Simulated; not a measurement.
**GaH₂+ (triplet): one geometry, many settings at scale of all distances = 2.030**

What do other methods and options give for GaH₂+ (triplet) at this geometry, and how long do they take?

Method: the settings change from run to run; program: unnamed code, Gaussian basis.

8 further runs of the same task are left out: 6 that didn't finish, 2 set aside as unsound or not needed.

### 1 What is computed

The geometry derives from a PBE0/def2-TZVP stationary point (not a proven minimum). All distances are scaled together. No spin-orbit coupling is included. The filled d shell of Ga may be among the frozen orbitals whatever the setting's name suggests; the logs give the count.

3 atoms, charge 1, spin multiplicity 3.

Atoms are counted from 1 here; the program's logs count them from 0.

No contacts short enough for the rule that draws bonds.

### 2 CCSD(T)/aug-cc-pVDZ

Contents of in.yaml:

```yaml
crystal:
  periodic: [false, false, false]
  atoms:
    - {symbol: Ga, position_ang: [0.000000, 0.000000, -0.081642]}
    - {symbol: H, position_ang: [0.000000, 2.107652, 2.823747]}
    - {symbol: H, position_ang: [0.000000, -2.107652, 2.823747]}
basis:
  gaussian: {orbitals: aug-cc-pVDZ}
total_charge: 1
magnetization: {spin_polarized: true, initial_magnetization: 2}
hamiltonian: {xc: {name: B3LYP}}
correlation: {method: ccsd_t, electrons: outside_noble_gas}
```

The run is started by

```bash
dft run in.yaml --threads 1 --pin off --events-out ev --progress --plain --max-ram 2393MiB
```

Output:

```text
Functional definition: B3LYP
  name "B3LYP"
  cite "Stephens, Devlin, Chabalowski & Frisch, J. Phys. Chem. 98, 11623 (1994) doi:10.1021/j100096a001"
  cite "Becke, Phys. Rev. A 38, 3098 (1988) doi:10.1103/PhysRevA.38.3098"
  cite "Lee, Yang & Parr, Phys. Rev. B 37, 785 (1988) doi:10.1103/PhysRevB.37.785"
  cite "Vosko, Wilk & Nusair, Can. J. Phys. 58, 1200 (1980) doi:10.1139/p80-159"
  parameter a0 = 0.2
  parameter ax = 0.72
  parameter ac = 0.81
  exchange = (1 - a0 - ax)*slater_x + ax*b88_x + a0*exact_x
  correlation = (1 - ac)*vwn_rpa_c + ac*lyp_c
576 factors; integrals over basis functions are off by at most 6.9e-4 eV
mean field evaluation 1: about -52398.6525 eV, gradient 1.9e0 eV
mean field evaluation 2: about -52398.6539 eV, gradient 1.9e0 eV
mean field evaluation 4: about -52398.7165 eV, gradient 1.1e-1 eV
mean field evaluation 8: about -52398.7166 eV, gradient 1.6e-3 eV
mean field evaluation 16: about -52398.7166 eV, gradient 5.0e-7 eV
mean field -52398.71664382 eV, -1925.6173195345 hartree, gradient 5.0e-7 eV, S^2 2.000163; 0 other end points of the search recorded, 0 dependent functions left out
14 core orbitals not correlated: weight in the atoms' cores, before any rotation towards them, 1.000 or more for the frozen orbitals, at most 0.000 for the correlated occupied ones
reference -52354.12464837 eV, -1923.9785939275 hartree; 3, 1 occupied and 37, 39 virtual orbitals, 576 factors
second order -0.67977788 eV of doubles, -0.07423567 eV of singles
cycle   1  -0.97992640 eV  change   -2.3e-1 eV  update   5.4e-2
cycle   2  -1.10871127 eV  change   -1.3e-1 eV  update   2.2e-2
cycle   3  -1.11360135 eV  change   -4.9e-3 eV  update   3.0e-3
cycle   4  -1.11458871 eV  change   -9.9e-4 eV  update   5.0e-4
cycle   5  -1.11407786 eV  change    5.1e-4 eV  update   1.8e-4
cycle   6  -1.11414603 eV  change   -6.8e-5 eV  update   7.1e-5
cycle   7  -1.11419814 eV  change   -5.2e-5 eV  update   3.8e-5
cycle   8  -1.11416754 eV  change    3.1e-5 eV  update   2.4e-5
cycle   9  -1.11417975 eV  change   -1.2e-5 eV  update   1.1e-5
cycle  10  -1.11417666 eV  change    3.1e-6 eV  update   4.1e-6
perturbative correction -0.00141775 eV, -0.0000521013 hartree
Total energy: -52355.24024278 eV, -1924.0195912659 hartree
```

Wall time 2 s (1 thread of Arm Neoverse V2, shared host).

From the report: ⟨S²⟩ of the determinant 2.000 (pure triplet: 2.00); correlation -1.1156 eV; T1 0.033; largest double amplitude 0.09. The orbitals are Kohn-Sham ones, so correlation energy and T1 don't compare with those on Hartree-Fock orbitals.

### 3 BCCD(T) on ROHF/6-31G

Contents of in.yaml:

```yaml
crystal:
  periodic: [false, false, false]
  atoms:
    - {symbol: Ga, position_ang: [0.000000, 0.000000, -0.081642]}
    - {symbol: H, position_ang: [0.000000, 2.107652, 2.823747]}
    - {symbol: H, position_ang: [0.000000, -2.107652, 2.823747]}
basis:
  gaussian: {orbitals: 6-31G}
total_charge: 1
magnetization: {spin_polarized: false, initial_magnetization: 2}
correlation: {method: bccd_t, electrons: all}
```

Launched as before.

Output:

```text
Functional definition: HF
  name "HF"
  cite "Fock, Z. Phys. 61, 126 (1930) doi:10.1007/BF01340294"
  parent pbe
  exchange = exact_x
  correlation = 0
319 factors; integrals over basis functions are off by at most 4.3e-4 eV
mean field evaluation 1: about -52345.8673 eV, gradient 6.7e0 eV
mean field evaluation 2: about -52345.8687 eV, gradient 6.6e0 eV
mean field evaluation 4: about -52346.4017 eV, gradient 1.2e0 eV
mean field evaluation 8: about -52346.4202 eV, gradient 1.7e-3 eV
mean field evaluation 16: about -52346.4181 eV, gradient 2.9e-1 eV
mean field -52346.42022880 eV, -1923.6954617302 hartree, gradient 2.8e-6 eV, S^2 2.000000; 0 other end points of the search recorded, 0 dependent functions left out
reference -52346.42022880 eV, -1923.6954617302 hartree; 17, 15 occupied and 16, 18 virtual orbitals, 319 factors
second order -6.49647215 eV of doubles, -0.00013511 eV of singles
cycle   1  -5.84885595 eV  change    6.5e-1 eV  update   6.6e-2
cycle   2  -6.17026706 eV  change   -3.2e-1 eV  update   2.5e-2
cycle   3  -6.18227900 eV  change   -1.2e-2 eV  update   1.0e-2
cycle   4  -6.17072733 eV  change    1.2e-2 eV  update   8.9e-4
cycle   5  -6.17111534 eV  change   -3.9e-4 eV  update   3.3e-4
cycle   6  -6.17107835 eV  change    3.7e-5 eV  update   2.1e-4
cycle   7  -6.17108625 eV  change   -7.9e-6 eV  update   1.0e-4
cycle   8  -6.17110903 eV  change   -2.3e-5 eV  update   3.7e-5
perturbative correction -0.11667944 eV, -0.0042878903 hartree
Total energy: -52352.70801727 eV, -1923.9265336945 hartree
```

It took 1.3 s on 1 thread of Arm Neoverse V2, shared host.

From the report: correlation -6.2878 eV; largest double amplitude 0.09.

### 4 HF/STO-3G

Changes to in.yaml since step 3:

```diff
@@ -7,5 +7,7 @@
 basis:
-  gaussian: {orbitals: 6-31G}
+  gaussian: {orbitals: STO-3G}
 total_charge: 1
 magnetization: {spin_polarized: false, initial_magnetization: 2}
-correlation: {method: bccd_t, electrons: all}
+hamiltonian: {xc: hf}
+accuracy: high
+output: {forces: true, orbitals: {seedname: orbitals}}
```

Same command.

Output:

```text
Functional definition: HF
  name "HF"
  cite "Fock, Z. Phys. 61, 126 (1930) doi:10.1007/BF01340294"
  parent pbe
  exchange = exact_x
  correlation = 0
220 factors; integrals over basis functions are off by at most 1.9e-8 eV
mean field evaluation 1: about -51743.7849 eV, gradient 2.4e0 eV
mean field evaluation 2: about -51743.7966 eV, gradient 2.4e0 eV
mean field evaluation 4: about -51743.8830 eV, gradient 9.0e-1 eV
mean field evaluation 8: about -51743.9029 eV, gradient 6.8e-3 eV
mean field evaluation 16: about -51744.0291 eV, gradient 1.8e0 eV
mean field evaluation 32: about -51744.0752 eV, gradient 9.5e-3 eV
mean field evaluation 64: about -51744.0532 eV, gradient 1.3e0 eV
mean field evaluation 96: about -51735.9734 eV, gradient 4.2e1 eV
mean field evaluation 128: about -51744.0710 eV, gradient 1.5e-1 eV
mean field evaluation 160: about -51744.0642 eV, gradient 2.2e-2 eV
mean field evaluation 192: about -51743.9028 eV, gradient 8.7e-3 eV
mean field evaluation 224: about -51744.0654 eV, gradient 5.9e-1 eV
mean field evaluation 256: about -51744.0742 eV, gradient 1.4e-2 eV
mean field -51744.07561515 eV, -1901.5597054628 hartree, gradient 7.3e-10 eV, S^2 2.000000; 7 other end points of the search recorded, 0 dependent functions left out
the calculation of the forces begins
reference -51744.07561515 eV, -1901.5597054628 hartree; 17, 15 occupied and 3, 5 virtual orbitals, 220 factors
Total energy: -51744.07561515 eV, -1901.5597054628 hartree
Atom 0 at     0.000000     0.000000    -0.081642 Å, force     0.000000     0.000000     0.031636 eV/Å
Atom 1 at     0.000000     2.107652     2.823747 Å, force    -0.000000    -0.011270    -0.015818 eV/Å
Atom 2 at     0.000000    -2.107652     2.823747 Å, force    -0.000000     0.011270    -0.015818 eV/Å
Dipole moment:    -0.008237    -0.000000    -0.161187 e Å
```

Run time: 0.81 s. Hardware: 1 thread of Arm Neoverse V2, shared host.

### 5 MRCISD+Q(relaxed)(4,8)/6-31G

Contents of in.yaml:

```yaml
crystal:
  periodic: [false, false, false]
  atoms:
    - {symbol: Ga, position_ang: [0.000000, 0.000000, -0.081642]}
    - {symbol: H, position_ang: [0.000000, 2.107652, 2.823747]}
    - {symbol: H, position_ang: [0.000000, -2.107652, 2.823747]}
basis:
  gaussian: {orbitals: 6-31G}
total_charge: 1
magnetization: {spin_polarized: false, initial_magnetization: 2}
correlation: {method: fic_mrcisd_q_relaxed, electrons: outside_noble_gas, active_space: {window: {electrons: 4, orbitals: 8}, states: [{multiplicity: 3, weights: [0.5, 1, 1]}]}}
```

The command is unchanged.

Output:

```text
Functional definition: HF
  name "HF"
  cite "Fock, Z. Phys. 61, 126 (1930) doi:10.1007/BF01340294"
  parent pbe
  exchange = exact_x
  correlation = 0
501 factors; integrals over basis functions are off by at most 1.1e-7 eV
mean field evaluation 1: about -52345.8672 eV, gradient 6.7e0 eV
mean field evaluation 2: about -52345.8691 eV, gradient 6.6e0 eV
mean field evaluation 4: about -52346.4013 eV, gradient 1.2e0 eV
mean field evaluation 8: about -52346.4203 eV, gradient 1.8e-3 eV
mean field -52346.42028413 eV, -1923.6954637636 hartree, gradient 3.4e-6 eV, S^2 2.000000; 0 other end points of the search recorded, 0 dependent functions left out
reference -52346.42028413 eV, -1923.6954637636 hartree; 17, 15 occupied and 16, 18 virtual orbitals, 501 factors
state -52347.34712206 eV, -1923.7295244296 hartree
state -52342.13941180 eV, -1923.5381446073 hartree
state -52342.12394894 eV, -1923.5375763578 hartree
contracted CI cycle   1: correlation -0.00000000 eV, -0.0000000000 hartree, residual 1.21e0 eV
contracted CI cycle   2: correlation -0.01265098 eV, -0.0004649149 hartree, residual 1.40e-1 eV
contracted CI cycle   3: correlation -0.01309908 eV, -0.0004813823 hartree, residual 5.48e-2 eV
contracted CI cycle   4: correlation -0.01317637 eV, -0.0004842226 hartree, residual 2.22e-2 eV
contracted CI cycle   5: correlation -0.01318647 eV, -0.0004845938 hartree, residual 8.25e-3 eV
contracted CI cycle   6: correlation -0.01318774 eV, -0.0004846404 hartree, residual 2.49e-3 eV
contracted CI cycle   7: correlation -0.01318786 eV, -0.0004846450 hartree, residual 9.23e-4 eV
state -52347.34712206 eV, -1923.7295244296 hartree; corrected -52347.36031231 eV, -1923.7300091623 hartree
contracted CI cycle   1: correlation 0.00000000 eV, 0.0000000000 hartree, residual 7.83e-1 eV
contracted CI cycle   2: correlation -0.00807821 eV, -0.0002968688 hartree, residual 6.14e-2 eV
contracted CI cycle   3: correlation -0.00820801 eV, -0.0003016388 hartree, residual 3.50e-2 eV
contracted CI cycle   4: correlation -0.00824640 eV, -0.0003030496 hartree, residual 1.44e-2 eV
contracted CI cycle   5: correlation -0.00825099 eV, -0.0003032183 hartree, residual 4.65e-3 eV
contracted CI cycle   6: correlation -0.00825163 eV, -0.0003032419 hartree, residual 2.07e-3 eV
contracted CI cycle   7: correlation -0.00825177 eV, -0.0003032469 hartree, residual 9.60e-4 eV
state -52342.13941180 eV, -1923.5381446073 hartree; corrected -52342.14766465 eV, -1923.5384478940 hartree
contracted CI cycle   1: correlation 0.00000000 eV, 0.0000000000 hartree, residual 7.72e-1 eV
contracted CI cycle   2: correlation -0.00789022 eV, -0.0002899602 hartree, residual 5.80e-2 eV
contracted CI cycle   3: correlation -0.00800704 eV, -0.0002942531 hartree, residual 3.34e-2 eV
contracted CI cycle   4: correlation -0.00804021 eV, -0.0002954722 hartree, residual 1.16e-2 eV
contracted CI cycle   5: correlation -0.00804299 eV, -0.0002955746 hartree, residual 3.83e-3 eV
contracted CI cycle   6: correlation -0.00804348 eV, -0.0002955924 hartree, residual 1.86e-3 eV
contracted CI cycle   7: correlation -0.00804356 eV, -0.0002955955 hartree, residual 5.99e-4 eV
state -52342.12394894 eV, -1923.5375763578 hartree; corrected -52342.13199353 eV, -1923.5378719909 hartree
Total energy: -52343.18392574 eV, -1923.5765297864 hartree
```

Run time: 2.6 s. Hardware: 1 thread of Arm Neoverse V2, shared host.

From the report: 192 determinants; active occupations (of the averaged states) 1.23, 0.98, 0.97, 0.81, 0.01, 0.01, 0.00, 0.00.

(Continued in part 2 of 2.)
